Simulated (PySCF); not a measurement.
**C6O6W: excitations**

Aim: for C6O6W, one run (excitations).

Computed with PySCF 2.14.0 (TDA PBE0, Gaussian basis def2-tzvp, unless a step's input says otherwise).

## Step 1: The structure to begin with

Bond lengths: W1–C2 2.075 Å, W1–C3 2.075 Å, W1–C4 2.075 Å, W1–C5 2.075 Å, W1–C6 2.075 Å, W1–C7 2.075 Å, C2–O8 1.142 Å, C3–O9 1.142 Å, C4–O10 1.142 Å, C5–O11 1.142 Å, C6–O12 1.142 Å, C7–O13 1.142 Å. Angles (14 of 21 angles, heavy atoms first): W1–C2–O8 180.0°, C2–W1–C3 180.0°, C2–W1–C4 90.0°, C2–W1–C5 90.0°, C2–W1–C6 90.0°, C2–W1–C7 90.0°, C3–W1–C4 90.0°, C3–W1–C5 90.0°, C3–W1–C6 90.0°, C3–W1–C7 90.0°, C4–W1–C5 180.0°, C4–W1–C6 90.0°, C4–W1–C7 90.0°, C5–W1–C6 90.0°.

Coordinates:

```xyz
13

W     0.0000    0.0000    0.0000
C     2.0746    0.0000    0.0000
C    -2.0746    0.0000    0.0000
C     0.0000    2.0746    0.0000
C     0.0000   -2.0746    0.0000
C     0.0000    0.0000    2.0746
C     0.0000    0.0000   -2.0746
O     3.2167    0.0000    0.0000
O    -3.2167    0.0000    0.0000
O     0.0000    3.2167    0.0000
O     0.0000   -3.2167    0.0000
O     0.0000    0.0000    3.2167
O     0.0000    0.0000   -3.2167
```

## Step 2: Excitations: C6O6W

run.py

```python
import json
from pyscf import gto, scf, dft

res = {}
mol = gto.M(atom='''
W      0.000000     0.000000     0.000000
C      2.074618     0.000000     0.000000
C     -2.074618     0.000000     0.000000
C      0.000000     2.074618     0.000000
C      0.000000    -2.074618     0.000000
C      0.000000     0.000000     2.074618
C      0.000000     0.000000    -2.074618
O      3.216672     0.000000     0.000000
O     -3.216672     0.000000     0.000000
O      0.000000     3.216672     0.000000
O      0.000000    -3.216672     0.000000
O      0.000000     0.000000     3.216672
O      0.000000     0.000000    -3.216672
''', basis='def2-tzvp',
            ecp={'W': 'def2-tzvp'}, charge=0, spin=0, verbose=4, max_memory=4000)
mf = dft.RKS(mol, xc='pbe0').density_fit()
mf.conv_tol = 1e-9
mf.grids.level = 4
mf.kernel()
res['energy'] = float(mf.e_tot)
res['converged'] = bool(mf.converged)
from pyscf import tdscf
td = mf.TDA()
td.nstates = 34
td.kernel()
td.analyze()
res['excitations'] = [float(x) for x in td.e]
res['strengths'] = [float(x) for x in td.oscillator_strength()]
json.dump(res, open('results.json', 'w'))
```

Run with:

```sh
python run.py
```

Log:

```text
import json
from pyscf import gto, scf, dft

res = {}
mol = gto.M(atom='''
W      0.000000     0.000000     0.000000
C      2.074618     0.000000     0.000000
C     -2.074618     0.000000     0.000000
C      0.000000     2.074618     0.000000
C      0.000000    -2.074618     0.000000
C      0.000000     0.000000     2.074618
C      0.000000     0.000000    -2.074618
O      3.216672     0.000000     0.000000
O     -3.216672     0.000000     0.000000
O      0.000000     3.216672     0.000000
O      0.000000    -3.216672     0.000000
O      0.000000     0.000000     3.216672
O      0.000000     0.000000    -3.216672
''', basis='def2-tzvp',
            ecp={'W': 'def2-tzvp'}, charge=0, spin=0, verbose=4, max_memory=4000)
mf = dft.RKS(mol, xc='pbe0').density_fit()
mf.conv_tol = 1e-9
mf.grids.level = 4
mf.kernel()
res['energy'] = float(mf.e_tot)
res['converged'] = bool(mf.converged)
from pyscf import tdscf
td = mf.TDA()
td.nstates = 34
td.kernel()
td.analyze()
res['excitations'] = [float(x) for x in td.e]
res['strengths'] = [float(x) for x in td.oscillator_strength()]
json.dump(res, open('results.json', 'w'))

nuclear repulsion = 757.444152818415
number of shells = 146
number of NR pGTOs = 618
number of NR cGTOs = 412
basis = def2-tzvp
ecp = {'W': 'def2-tzvp'}

******** <class 'pyscf.df.df_jk.DFRKS'> ********
method = DFRKS
initial guess = minao
damping factor = 0
level_shift factor = 0
DIIS = <class 'pyscf.scf.diis.CDIIS'>
diis_start_cycle = 1
diis_space = 8
diis_damp = 0
SCF conv_tol = 1e-09
SCF conv_tol_grad = None
SCF max_cycles = 50
direct_scf = False
max_memory 4000 MB (current use 100 MB)
XC library pyscf.dft.libxc version 7.0.0
    S. Lehtola, C. Steigemann, M. J.T. Oliveira, and M. A.L. Marques.,  SoftwareX 7, 1–5 (2018)
XC functionals = pbe0
    C. Adamo and V. Barone.,  J. Chem. Phys. 110, 6158 (1999)
    M. Ernzerhof and G. E. Scuseria.,  J. Chem. Phys. 110, 5029 (1999)
radial grids:
    Treutler-Ahlrichs [JCP 102, 346 (1995); DOI:10.1063/1.469408] (M4) radial grids

becke partition: Becke, JCP 88, 2547 (1988); DOI:10.1063/1.454033
pruning grids: <function nwchem_prune at 0x7f5bdc751120>
grids dens level: 4
symmetrized grids: False
atomic radii adjust function: <function treutler_atomic_radii_adjust at 0x7f5bdc751da0>
small_rho_cutoff = 0
Set gradient conv threshold to 3.16228e-05
Initial guess from minao.
tot grids = 376240
******** <class 'pyscf.df.df.DF'> ********
auxbasis = def2-tzvp-jkfit
max_memory = 4000
init E= -723.935043729397
  HOMO = -0.381801812780723  LUMO = -0.221401710507732  gap/eV = 4.36471
cycle= 1 E= -746.540092901686  delta_E= -22.6  |g|= 1.17  |ddm|= 20.3
  HOMO = -0.286839988373597  LUMO = -0.081862926302911  gap/eV = 5.57771
cycle= 2 E= -745.141778407942  delta_E=  1.4  |g|= 3.03  |ddm|=  2.1
  HOMO = -0.216415991846304  LUMO = -0.0477722041787036  gap/eV = 4.58903
cycle= 3 E= -746.694754168016  delta_E= -1.55  |g|= 0.508  |ddm|= 1.61
  HOMO = -0.272588747822073  LUMO = -0.0716398213566636  gap/eV = 5.46810
cycle= 4 E= -746.745621085854  delta_E= -0.0509  |g|= 0.262  |ddm|= 0.481
  HOMO = -0.267260688748986  LUMO = -0.0773951688333008  gap/eV = 5.16650
cycle= 5 E= -746.761049264909  delta_E= -0.0154  |g|= 0.0393  |ddm|= 0.165
  HOMO = -0.263100392956474  LUMO = -0.0730173132807799  gap/eV = 5.17242
cycle= 6 E= -746.761399692207  delta_E= -0.00035  |g|= 0.00533  |ddm|= 0.0259
  HOMO = -0.263035085251138  LUMO = -0.0731075766361934  gap/eV = 5.16819
cycle= 7 E= -746.761405771982  delta_E= -6.08e-06  |g|= 0.000413  |ddm|= 0.00376
  HOMO = -0.2630346456105  LUMO = -0.0731117812548512  gap/eV = 5.16806
cycle= 8 E= -746.761405805979  delta_E= -3.4e-08  |g|= 6e-05  |ddm|= 0.000385
  HOMO = -0.263037262856253  LUMO = -0.0731140949549187  gap/eV = 5.16807
cycle= 9 E= -746.761405806675  delta_E= -6.96e-10  |g|= 1.28e-05  |ddm|= 6.21e-05
  HOMO = -0.26303455376624  LUMO = -0.0731132172386829  gap/eV = 5.16802
Extra cycle  E= -746.761405806377  delta_E= 2.98e-10  |g|= 3.87e-05  |ddm|= 2.84e-05
converged SCF energy = -746.761405806377

******** <class 'pyscf.tdscf.rks.TDA'> for <class 'pyscf.df.df_jk.DFRKS'> ********
nstates = 34 singlet
deg_eia_thresh = 1.000e-03
wfnsym = None
conv_tol = 1e-05
eigh lindep = 1e-12
eigh level_shift = 0
eigh max_cycle = 100
max_memory 4000 MB (current use 965 MB)

Excitation energies (eV)
[3.66487564 3.66487564 3.76241424 3.76241424 3.76241424 3.82863521
 4.17014162 4.17014162 4.17014162 4.3643693  4.39554866 4.39554866
 4.54419281 4.54419281 4.54419281 5.75572087 5.83173929 5.83173929
 5.83173929 5.86609328 5.86609328 5.86609328 6.5700217  6.5700217
 6.5700217  6.63095164 6.63095164 6.71785452 6.71785452 6.71785452
 6.72837657 6.72837657 6.72837657 6.90146706]

** Singlet excitation energies and oscillator strengths **
Excited State   1:      3.66488 eV    338.30 nm  f=0.0000
      47 -> 50       -0.42412
      48 -> 51       -0.39488
      49 -> 51        0.37296
      49 -> 52       -0.14121
Excited State   2:      3.66488 eV    338.30 nm  f=0.0000
      47 -> 50       -0.38723
      48 -> 51        0.17582
      48 -> 52        0.37711
      49 -> 52        0.41090
Excited State   3:      3.76241 eV    329.53 nm  f=0.0000
      47 -> 51        0.48692
      48 -> 50        0.23346
      49 -> 50       -0.43453
Excited State   4:      3.76241 eV    329.53 nm  f=0.0000
      47 -> 52        0.27529
      48 -> 50       -0.28531
      48 -> 51        0.30001
      48 -> 52        0.23317
      49 -> 50       -0.15475
      49 -> 51        0.23042
      49 -> 52       -0.33870
Excited State   5:      3.76241 eV    329.53 nm  f=0.0000
      47 -> 52       -0.40591
      48 -> 50        0.33318
      48 -> 51        0.26144
      48 -> 52        0.18546
      49 -> 50        0.17424
      49 -> 51        0.18628
      49 -> 52       -0.21051
Excited State   6:      3.82864 eV    323.83 nm  f=0.0000
      47 -> 50       -0.40452
      48 -> 51        0.24430
      48 -> 52       -0.32651
      49 -> 51       -0.32324
      49 -> 52       -0.24343
Excited State   7:      4.17014 eV    297.31 nm  f=0.0244
      48 -> 51       -0.23869
      48 -> 52        0.31013
      48 -> 53        0.12418
      48 -> 54        0.15731
      48 -> 55       -0.23269
      49 -> 51       -0.31049
      49 -> 52       -0.23360
      49 -> 53        0.20026
      49 -> 54        0.12971
      49 -> 55        0.19571
Excited State   8:      4.17014 eV    297.31 nm  f=0.0244
      47 -> 51       -0.38452
      47 -> 53       -0.21810
      47 -> 54       -0.20394
      48 -> 50        0.17091
      48 -> 53        0.20130
      48 -> 54       -0.18706
      49 -> 50       -0.35036
      49 -> 54        0.10772
Excited State   9:      4.17014 eV    297.31 nm  f=0.0244
      47 -> 52        0.38326
      47 -> 55        0.29789
      48 -> 50        0.35006
      48 -> 54        0.11009
      49 -> 50        0.17512
      49 -> 53       -0.17722
      49 -> 54        0.20919
Excited State  10:      4.36437 eV    284.08 nm  f=0.0000
      47 -> 53       -0.28344
      47 -> 54        0.29168
      48 -> 53       -0.23696
      48 -> 54       -0.20233
      48 -> 55       -0.26323
      49 -> 53        0.17288
      49 -> 54        0.20090
      49 -> 55       -0.31004
Excited State  11:      4.39555 eV    282.07 nm  f=0.0000
      47 -> 53        0.13946
      47 -> 54       -0.12004
      48 -> 53       -0.24324
      48 -> 54       -0.28792
      48 -> 55        0.30023
      49 -> 53        0.30833
      49 -> 54        0.28683
      49 -> 55        0.23511
Excited State  12:      4.39555 eV    282.07 nm  f=0.0000
      47 -> 53       -0.38728
      47 -> 54        0.38051
      48 -> 55        0.29747
      49 -> 55        0.30779
Excited State  13:      4.54419 eV    272.84 nm  f=0.0000
      48 -> 53       -0.34117
      48 -> 54       -0.18546
      48 -> 55       -0.30529
      49 -> 53       -0.23358
      49 -> 54       -0.21018
      49 -> 55        0.37785
Excited State  14:      4.54419 eV    272.84 nm  f=0.0000
      47 -> 53       -0.33415
      47 -> 54       -0.36199
      48 -> 53       -0.22891
      48 -> 54        0.24173
      49 -> 53        0.27519
      49 -> 54       -0.23825
Excited State  15:      4.54419 eV    272.84 nm  f=0.0000
      47 -> 55        0.48271
      48 -> 53        0.19636
      48 -> 54       -0.29875
      49 -> 53        0.19296
      49 -> 54       -0.28172
Excited State  16:      5.75572 eV    215.41 nm  f=0.0000
      47 -> 56       -0.40741
      48 -> 57       -0.40642
      49 -> 58        0.40647
Excited State  17:      5.83174 eV    212.60 nm  f=0.0000
      48 -> 57        0.49540
      49 -> 58        0.49551
Excited State  18:      5.83174 eV    212.60 nm  f=0.0000
      47 -> 57        0.49516
      48 -> 56        0.49690
Excited State  19:      5.83174 eV    212.60 nm  f=0.0000
      47 -> 58        0.49539
      49 -> 56       -0.49655
Excited State  20:      5.86609 eV    211.36 nm  f=0.0000
      47 -> 57        0.15113
      48 -> 56       -0.13294
      48 -> 58        0.46701
      49 -> 57        0.46623
Excited State  21:      5.86609 eV    211.36 nm  f=0.0000
      47 -> 57        0.46941
      48 -> 56       -0.47840
      48 -> 58       -0.11996
      49 -> 57       -0.13361
Excited State  22:      5.86609 eV    211.36 nm  f=0.0000
      47 -> 58       -0.47836
      48 -> 58       -0.11896
      49 -> 56       -0.48531
      49 -> 57       -0.10675
Excited State  23:      6.57002 eV    188.71 nm  f=0.0000
      47 -> 59       -0.70523
Excited State  24:      6.57002 eV    188.71 nm  f=0.0000
      48 -> 59        0.70523
Excited State  25:      6.57002 eV    188.71 nm  f=0.0000
      49 -> 59       -0.70528
Excited State  26:      6.63095 eV    186.98 nm  f=0.0000
      47 -> 60       -0.34320
      47 -> 61       -0.20749
      48 -> 58       -0.34801
      48 -> 60       -0.10478
      48 -> 61        0.16809
      49 -> 57        0.34941
      49 -> 62        0.20108
Excited State  27:      6.63095 eV    186.98 nm  f=0.0000
      47 -> 56        0.40368
      48 -> 57       -0.19987
      48 -> 62        0.34477
      49 -> 58        0.20287
      49 -> 60       -0.18016
      49 -> 61        0.29711
Excited State  28:      6.71785 eV    184.56 nm  f=1.4320
      33 -> 52        0.12135
      47 -> 51        0.28108
      47 -> 53       -0.26495
      47 -> 54       -0.25799
      48 -> 50       -0.18408
      48 -> 53        0.19370
      48 -> 54       -0.19924
      49 -> 50        0.21364
      49 -> 53       -0.16889
      49 -> 54        0.17391
Excited State  29:      6.71785 eV    184.56 nm  f=1.4320
      44 -> 63        0.10314
      47 -> 52       -0.28121
      47 -> 55        0.36680
      48 -> 50       -0.21090
      48 -> 53       -0.18409
      48 -> 54        0.15431
      49 -> 50       -0.18200
      49 -> 53       -0.21463
      49 -> 54        0.17948
Excited State  30:      6.71785 eV    184.56 nm  f=1.4320
      34 -> 50       -0.12628
      46 -> 64        0.10115
      48 -> 51       -0.16750
      48 -> 52        0.22575
      48 -> 53       -0.13859
      48 -> 54       -0.19904
      48 -> 55        0.27775
      49 -> 51       -0.22226
      49 -> 52       -0.16937
      49 -> 53       -0.19396
      49 -> 54       -0.20282
      49 -> 55       -0.23958
Excited State  31:      6.72838 eV    184.27 nm  f=0.0000
      47 -> 60        0.25676
      47 -> 61       -0.42144
      48 -> 60        0.42388
      48 -> 61        0.25719
Excited State  32:      6.72838 eV    184.27 nm  f=0.0000
      47 -> 62       -0.49132
      49 -> 60        0.39942
      49 -> 61        0.29333
Excited State  33:      6.72838 eV    184.27 nm  f=0.0000
      48 -> 62        0.49139
      49 -> 60        0.29354
      49 -> 61       -0.39678
Excited State  34:      6.90147 eV    179.65 nm  f=0.0000
      47 -> 60        0.24911
      47 -> 61       -0.40584
      48 -> 60       -0.40350
      48 -> 61       -0.25677
      49 -> 63       -0.14765

** Transition electric dipole moments (AU) **
state          X           Y           Z        Dip. S.      Osc.
  1        -0.0000      0.0000      0.0000      0.0000      0.0000
  2         0.0000     -0.0000      0.0000      0.0000      0.0000
  3        -0.0000     -0.0000      0.0000      0.0000      0.0000
  4         0.0000     -0.0000      0.0000      0.0000      0.0000
  5        -0.0000      0.0000      0.0000      0.0000      0.0000
  6         0.0000      0.0000     -0.0000      0.0000      0.0000
  7         0.0355     -0.0362     -0.4863      0.2391      0.0244
  8        -0.4618     -0.1591     -0.0219      0.2391      0.0244
  9        -0.1566      0.4609     -0.0457      0.2391      0.0244
 10        -0.0000     -0.0000     -0.0000      0.0000      0.0000
 11        -0.0000     -0.0000      0.0000      0.0000      0.0000
 12         0.0000      0.0000      0.0000      0.0000      0.0000
 13        -0.0000     -0.0000     -0.0000      0.0000      0.0000
 14        -0.0000      0.0000      0.0000      0.0000      0.0000
 15        -0.0000      0.0000      0.0000      0.0000      0.0000
 16         0.0000     -0.0000     -0.0000      0.0000      0.0000
 17        -0.0000      0.0000     -0.0000      0.0000      0.0000
 18         0.0000      0.0000      0.0000      0.0000      0.0000
 19        -0.0000      0.0000     -0.0000      0.0000      0.0000
 20         0.0000      0.0000     -0.0000      0.0000      0.0000
 21         0.0000      0.0000     -0.0000      0.0000      0.0000
 22         0.0000     -0.0000     -0.0000      0.0000      0.0000
 23        -0.0000     -0.0000     -0.0000      0.0000      0.0000
 24         0.0000     -0.0000     -0.0000      0.0000      0.0000
 25         0.0000      0.0000     -0.0000      0.0000      0.0000
 26        -0.0000     -0.0000     -0.0000      0.0000      0.0000
 27        -0.0000      0.0000     -0.0000      0.0000      0.0000
 28         2.9419      0.2047     -0.0605      8.7006      1.4320
 29         0.1991     -2.9329     -0.2426      8.7006      1.4320
 30        -0.0770      0.2379     -2.9391      8.7006      1.4320
 31        -0.0000      0.0000     -0.0000      0.0000      0.0000
 32        -0.0000     -0.0000     -0.0000      0.0000      0.0000
 33         0.0000     -0.0000     -0.0000      0.0000      0.0000
 34        -0.0000      0.0000      0.0000      0.0000      0.0000

WARN: ECP detected. Skipping calculation of transition velocity and magnetic dipole moments, which have not yet been implemented.
```

It took 70 min on 4 threads of Intel Xeon at 2.30GHz, shared host; peak memory 3 GiB.

## Step 3: Summary of results

| step | energy (eV) | charge | 2S+1 typed | ⟨S²⟩ | dipole (D) | time |
| --- | --- | --- | --- | --- | --- | --- |
| 2 | -20320.413 | 0 | 1 | 0.00 | n/a | 70 min |

The values hold for the settings typed; their convergence was not tested in this session.
